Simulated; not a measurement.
Program: an electronic-structure code.

The input (input.yaml):

```yaml
crystal:
  lattice:
    - [9.145422, 0.0, 0.0]
    - [-4.572711, 7.920167, 0.0]
    - [0.0, 0.0, 10.434071]
  atoms:
    - { symbol: Si, position: [0.88555197, 0.44212375, 0.12737922] }
    - { symbol: Si, position: [0.46686677, 0.6127294, 0.39479754] }
    - { symbol: P, position: [0.10906825, 0.58491159, 0.37215317] }
    - { symbol: Si, position: [0.57430473, 0.47133005, 0.1435987] }
    - { symbol: Si, position: [0.54688283, 0.12385227, 0.11755347] }
    - { symbol: O, position: [0.75482025, 0.23908442, 0.11656511] }
    - { symbol: O, position: [0.14364714, 0.76173134, 0.37031048] }
    - { symbol: O, position: [0.48987367, 0.01842244, -0.02077735] }
    - { symbol: O, position: [0.00775401, 0.47327926, 0.25433429] }
    - { symbol: O, position: [0.57106198, 0.82847227, 0.46870229] }
    - { symbol: O, position: [0.48101879, 0.26153105, 0.1449332] }
    - { symbol: O, position: [0.77839833, 0.53994804, 0.14766543] }
    - { symbol: O, position: [0.48106285, -0.02505807, 0.22577346] }
    - { symbol: O, position: [0.53269993, 0.56676001, 0.26396919] }
    - { symbol: O, position: [0.27196339, 0.56504587, 0.37462857] }
    - { symbol: O, position: [0.00255611, 0.50339112, 0.00116648] }
    - { symbol: O, position: [0.51828219, 0.5210899, 0.01091561] }
    - { symbol: Si, position: [0.88279222, 0.41925133, 0.6177005] }
    - { symbol: Si, position: [0.43658096, 0.87739061, 0.86372642] }
    - { symbol: Si, position: [0.44825726, 0.55256245, 0.87668413] }
    - { symbol: Si, position: [0.11587172, 0.54532821, 0.872207] }
    - { symbol: Si, position: [0.55530365, 0.42380458, 0.62071934] }
    - { symbol: Si, position: [0.56047178, 0.0929812, 0.60062239] }
    - { symbol: O, position: [0.76461895, 0.21242669, 0.59870933] }
    - { symbol: O, position: [0.23211985, 0.75148944, 0.86161951] }
    - { symbol: O, position: [0.49349145, -0.07279881, 0.47024022] }
    - { symbol: O, position: [-0.00806118, 0.46697303, 0.74783194] }
    - { symbol: O, position: [0.5253686, 0.75906958, 0.86606885] }
    - { symbol: O, position: [0.47828224, 0.21751326, 0.58712605] }
    - { symbol: O, position: [0.76076297, 0.50253499, 0.61569906] }
    - { symbol: O, position: [0.49133065, -0.02001487, 0.72709993] }
    - { symbol: O, position: [0.50096026, 0.46711409, 0.75871396] }
    - { symbol: O, position: [0.24176388, 0.46608548, 0.87854121] }
    - { symbol: O, position: [0.01096634, 0.48177549, 0.49386721] }
    - { symbol: O, position: [0.49621522, 0.51410975, 0.51164571] }
total_charge: 1
basis:
  ecutwfc: 420.0
kpoints:
  mp_grid: { grid: [2, 2, 2] }
hamiltonian:
  xc: pbe
  pseudopotentials: { kind: paw, paw: { folder: soft_1 } }
scf:
  occupations: { method: fermi_dirac, width: 0.05 }
  lower_state_search: "off"
  max_iter: 56
neb:
  images: 3
  f_tol: 0.05
  max_iterations: 8
  order_check: false
  spring: 50.0
  optimiser: fire
  final_atoms:
    - { symbol: Si, position: [0.89097933, 0.45231128, 0.13373818] }
    - { symbol: Si, position: [0.39234525, 0.52860176, 0.375] }
    - { symbol: P, position: [0.42721432, 0.88921298, 0.375] }
    - { symbol: Si, position: [0.55045395, 0.43278397, 0.13260773] }
    - { symbol: Si, position: [0.57298299, 0.11760107, 0.12933751] }
    - { symbol: O, position: [0.77737619, 0.24533642, 0.13208496] }
    - { symbol: O, position: [0.24712287, 0.84971608, 0.375] }
    - { symbol: O, position: [0.51850418, 0.00293351, 0.00205533] }
    - { symbol: O, position: [0.02722827, 0.52819987, 0.25484253] }
    - { symbol: O, position: [0.45247721, 0.73214938, 0.375] }
    - { symbol: O, position: [0.47818515, 0.22833429, 0.14044238] }
    - { symbol: O, position: [0.75849201, 0.52517557, 0.14041788] }
    - { symbol: O, position: [0.5294951, -0.00698242, 0.25536531] }
    - { symbol: O, position: [0.47379672, 0.49232301, 0.24933458] }
    - { symbol: O, position: [0.18339579, 0.41301713, 0.375] }
    - { symbol: O, position: [0.00028984, 0.5136236, 0.00116562] }
    - { symbol: O, position: [0.49556946, 0.48245558, -0.00014339] }
    - { symbol: Si, position: [0.89097933, 0.45231128, 0.61626182] }
    - { symbol: Si, position: [0.45622835, 0.8844923, 0.875] }
    - { symbol: Si, position: [0.44011955, 0.54862942, 0.875] }
    - { symbol: Si, position: [0.12191417, 0.56734763, 0.875] }
    - { symbol: Si, position: [0.55045395, 0.43278397, 0.61739227] }
    - { symbol: Si, position: [0.57298299, 0.11760107, 0.62066249] }
    - { symbol: O, position: [0.77737619, 0.24533642, 0.61791504] }
    - { symbol: O, position: [0.24949459, 0.77133987, 0.875] }
    - { symbol: O, position: [0.5294951, -0.00698242, 0.49463469] }
    - { symbol: O, position: [0.00028984, 0.5136236, 0.74883438] }
    - { symbol: O, position: [0.53153663, 0.75531619, 0.875] }
    - { symbol: O, position: [0.47818515, 0.22833429, 0.60955762] }
    - { symbol: O, position: [0.75849201, 0.52517557, 0.60958212] }
    - { symbol: O, position: [0.51850418, 0.00293351, 0.74794467] }
    - { symbol: O, position: [0.49556946, 0.48245558, 0.75014339] }
    - { symbol: O, position: [0.23470253, 0.4736154, 0.875] }
    - { symbol: O, position: [0.02722827, 0.52819987, 0.49515747] }
```

Run as:

```bash
$ dft run input.yaml --threads 4 --pin off --max-ram 10240MiB --backend cpu --events-out ev --progress --plain --runs-dir out
```

Question: What does the program answer?

Answer: The input was rejected before any iteration.

```
Error: invalid value for `neb.final_atoms`: lists 34 atoms but crystal.atoms has 35 — the final endpoint must contain the same atoms in the same order
```

Run time: the PBE path search behind this (35 atoms in its input) lasted 0.03 s of wall time on 4 threads of Intel Xeon Platinum 8259CL (Skylake/Cascade Lake). The host was shared, so the time is rough. The program was a development build.
